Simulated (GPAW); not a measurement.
Here is a GPAW 26.7.0 calculation.

Contents of run.py:

```python
from ase.eos import EquationOfState
from ase.io import Trajectory, read
from ase.units import GPa
from gpaw import GPAW, PW

atoms = read('POSCAR')

traj = Trajectory('eos.traj', 'w')
volumes, energies = [], []
for x in [0.94, 0.96, 0.98, 1.0, 1.02, 1.04, 1.06]:
    a = atoms.copy()
    a.set_cell(atoms.cell * x**(1 / 3), scale_atoms=True)
    calc = GPAW(mode=PW(600),
                xc='PBE',
                kpts={'size': (11, 11, 6), 'gamma': True},
                occupations={'name': 'fermi-dirac', 'width': 0.05},
                nbands=28,
                convergence={'density': 1e-05, 'energy': 1e-05},
                maxiter=150,
                txt=f'eos-{x:.2f}.txt')
    a.calc = calc
    energies.append(a.get_potential_energy(force_consistent=True))
    volumes.append(a.get_volume())
    p = -a.get_stress()[:3].mean() / GPa
    calc.write(f'eos-{x:.2f}.gpw')
    traj.write(a)
    print(f'{x:.2f} {volumes[-1]:10.4f} A^3 {energies[-1]:14.6f} eV {p:9.3f} GPa', flush=True)

v0, e0, B = EquationOfState(volumes, energies, eos='birchmurnaghan').fit()
print(f'V0 = {v0:.4f} A^3, E0 = {e0:.6f} eV, B0 = {B / GPa:.2f} GPa')
```

The input POSCAR:

```
RuW
1.0
    2.7668085886      0.0000000000      0.0000000000
   -1.3834042943      2.3961265251      0.0000000000
    0.0000000000      0.0000000000      4.4622399400
W Ru
1 1
Direct
    0.6666666667      0.3333333333      0.0000000000
    0.0000000000      0.0000000000      0.5000000000
```

Potentials or basis: GPAW PAW data sets (gpaw-data 1.2.1), pw.

Command:

```sh
$ OMP_NUM_THREADS=1 python run.py
```

Problem. Predict the bulk modulus at fixed shape and positions.

Solution. 299 GPa.

Problem. Estimate the pressure derivative of the bulk modulus.

Solution. 4.5.

Energy against volume, from the lowest point:
| volume (Å³/atom) | energy (meV/atom) |
| --- | --- |
| 13.904 | 80.06 |
| 14.200 | 39.81 |
| 14.496 | 13.99 |
| 14.791 | 1.18 |
| 15.087 | 0.00 |
| 15.383 | 9.28 |
| 15.679 | 27.94 |

Caveat: the cell was scaled at fixed shape and fractional positions, which overstates the stiffness of a crystal with free parameters, most of all of layers and chains. Spin-orbit coupling is left out, which matters for the levels of W.

The PBE equation of state behind this (2 atoms in its input) took 3.7 min of wall time on one thread of Arm Neoverse V1. The host was shared, so the time is rough.
